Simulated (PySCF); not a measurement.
**NaBr (SMILES [Na][Br]): B3LYP/6-31G(d) (spherical functions)**

What is the vertical ionisation energy of NaBr at B3LYP/6-31G* (spherical functions)? The job is set up through a Python script.

The results are computed with PySCF 2.14.0.

4 further runs of the same task are left out: 4 set aside as unsound or not needed.

### Step 1. Starting point

The species is NaBr (2 atoms), meant as a singlet with charge 0. SMILES: `[Na][Br]`. Geometry: relaxed at PBE0-D4/def2-TZVP.

Bond lengths: Na1–Br2 2.507 Å.

### Step 2. The energy at B3LYP/6-31G(d) (spherical functions)

Contents of mol.xyz:

```xyz
2
BrNa
Na     1.067110    -0.379380     0.537360
Br    -1.067110     0.379380    -0.537360
```

Contents of calc.py:

```python
# [Na][Br]
from pyscf import gto, dft

mol = gto.Mole()
mol.atom = 'mol.xyz'
mol.verbose = 3
mol.basis = '6-31g*'
mol.charge = 0
mol.max_memory = 1860
mol.build()

mf = dft.RKS(mol)
mf.xc = 'b3lyp'
mf.conv_tol = 1e-10
mf.grids.level = 5
mf.kernel()
if not mf.converged:
    mf = mf.newton().run(mf.mo_coeff, mf.mo_occ)

etot = mf.e_tot
print(f'total energy: {etot:.8f} hartree')
```

The run is started by

```sh
$ OMP_NUM_THREADS=1 python calc.py
```

Output:

```text
converged SCF energy = -2736.24412106367
total energy: -2736.24412106 hartree
```

Run time: 3.6 s. Hardware: 1 thread of Arm Neoverse V1, shared host; peak memory 0.26 GiB.

### Step 3. The doublet cation, same level

Contents of job.py:

```python
from pyscf import gto, dft

mol = gto.M(
    atom='''
Na     2.016546    -0.716924     1.015463
Br    -2.016546     0.716924    -1.015463
''',
    spin=1,
    verbose=4,
    max_memory=1860,
    basis='6-31g*',
    unit='bohr',
    charge=1,
)

ks = dft.UKS(mol, xc='b3lyp')
ks.grids.level = 5
ks.conv_tol = 1e-10
ks.kernel()
if not ks.converged:
    ks = ks.newton().run(ks.mo_coeff, ks.mo_occ)

e_tot = ks.e_tot
print('Final energy', e_tot)
```

The run is started by

```sh
$ OMP_NUM_THREADS=1 python job.py
```

Output:

```text
PySCF version 2.14.0

[INPUT] num. atoms = 2
[INPUT] num. electrons = 45
[INPUT] charge = 1
[INPUT] spin (= nelec alpha-beta = 2S) = 1
[INPUT] symmetry False subgroup None
[INPUT] Mole.unit = bohr
[INPUT] Symbol           X                Y                Z      unit          X                Y                Z       unit  Magmom
[INPUT]  1 Na     1.067110187972  -0.379379842762   0.537359878132 AA    2.016546000000  -0.716924000000   1.015463000000 Bohr   0.0
[INPUT]  2 Br    -1.067110187972   0.379379842762  -0.537359878132 AA   -2.016546000000   0.716924000000  -1.015463000000 Bohr   0.0

nuclear repulsion = 81.2619553972818
number of shells = 20
number of NR pGTOs = 146
number of NR cGTOs = 50
basis = 6-31g*
ecp = {}

******** <class 'pyscf.dft.uks.UKS'> ********
method = UKS
initial guess = minao
damping factor = 0
level_shift factor = 0
DIIS = <class 'pyscf.scf.diis.CDIIS'>
diis_start_cycle = 1
diis_space = 8
diis_damp = 0
SCF conv_tol = 1e-10
SCF conv_tol_grad = None
SCF max_cycles = 50
direct_scf = True
direct_scf_tol = 1e-13
number electrons alpha = 23  beta = 22
XC library pyscf.dft.libxc version 7.0.0
    S. Lehtola, C. Steigemann, M. J.T. Oliveira, and M. A.L. Marques.,  SoftwareX 7, 1–5 (2018)
XC functionals = b3lyp
    P. J. Stephens, F. J. Devlin, C. F. Chabalowski, and M. J. Frisch.,  J. Phys. Chem. 98, 11623 (1994)
radial grids:
    Treutler-Ahlrichs [JCP 102, 346 (1995); DOI:10.1063/1.469408] (M4) radial grids

becke partition: Becke, JCP 88, 2547 (1988); DOI:10.1063/1.454033
pruning grids: <function nwchem_prune>
grids dens level: 5
symmetrized grids: False
atomic radii adjust function: <function treutler_atomic_radii_adjust>
small_rho_cutoff = 0
Set gradient conv threshold to 1e-05
tot grids = 85336
init E= -2735.11122785567
[... the frontier-level lines of each cycle are left out ...]



cycle= 1 E= -2735.91326658192  delta_E= -0.802  |g|= 0.114  |ddm|= 0.973
cycle= 2 E= -2735.91714496954  delta_E= -0.00388  |g|= 0.0849  |ddm|= 0.235
cycle= 3 E= -2735.91844088058  delta_E= -0.0013  |g|= 0.00634  |ddm|= 0.0674
cycle= 4 E= -2735.9184515459  delta_E= -1.07e-05  |g|= 0.00155  |ddm|= 0.00742
cycle= 5 E= -2735.91845309353  delta_E= -1.55e-06  |g|= 0.000388  |ddm|= 0.00284
cycle= 6 E= -2735.91845318961  delta_E= -9.61e-08  |g|= 5.4e-05  |ddm|= 0.000609
cycle= 7 E= -2735.91845319141  delta_E= -1.79e-09  |g|= 1.2e-05  |ddm|= 0.000129
cycle= 8 E= -2735.91845319151  delta_E= -1.06e-10  |g|= 9.3e-07  |ddm|= 2.81e-05
cycle= 9 E= -2735.91845319151  delta_E= -1.36e-12  |g|= 6.64e-08  |ddm|= 3.24e-06
Extra cycle  E= -2735.91845319152  delta_E= -9.09e-13  |g|= 2.22e-08  |ddm|= 2e-07
converged SCF energy = -2735.91845319152  <S^2> = 0.75159069  2S+1 = 2.0015901
Final energy -2735.9184531915153
```

It took 6 s on 1 thread of Arm Neoverse V1, shared host; peak memory 0.27 GiB.

### Step 4. Outcome

Level: B3LYP/6-31G* (spherical functions).

```
                                          quantity           value
                        singlet NaBr: total energy  -2736.24412 Eh
                       singlet NaBr: dipole moment          8.75 D
                         singlet NaBr: HOMO energy        -5.93 eV
                         singlet NaBr: LUMO energy        -2.11 eV
                       singlet NaBr: HOMO–LUMO gap         3.82 eV
                      doublet cation: total energy  -2735.91845 Eh
doublet cation: HOMO energy (highest over α and β)       -13.93 eV
 doublet cation: LUMO energy (lowest over α and β)       -11.93 eV
                              doublet cation: ⟨S²⟩           0.752
vertical ionisation energy (to the doublet cation)        8.862 eV
```

Removing an electron at fixed nuclei costs 8.86 eV (204 kcal/mol). −ε(HOMO) before ionisation, 5.93 eV, is 2.93 eV below this ionisation energy.
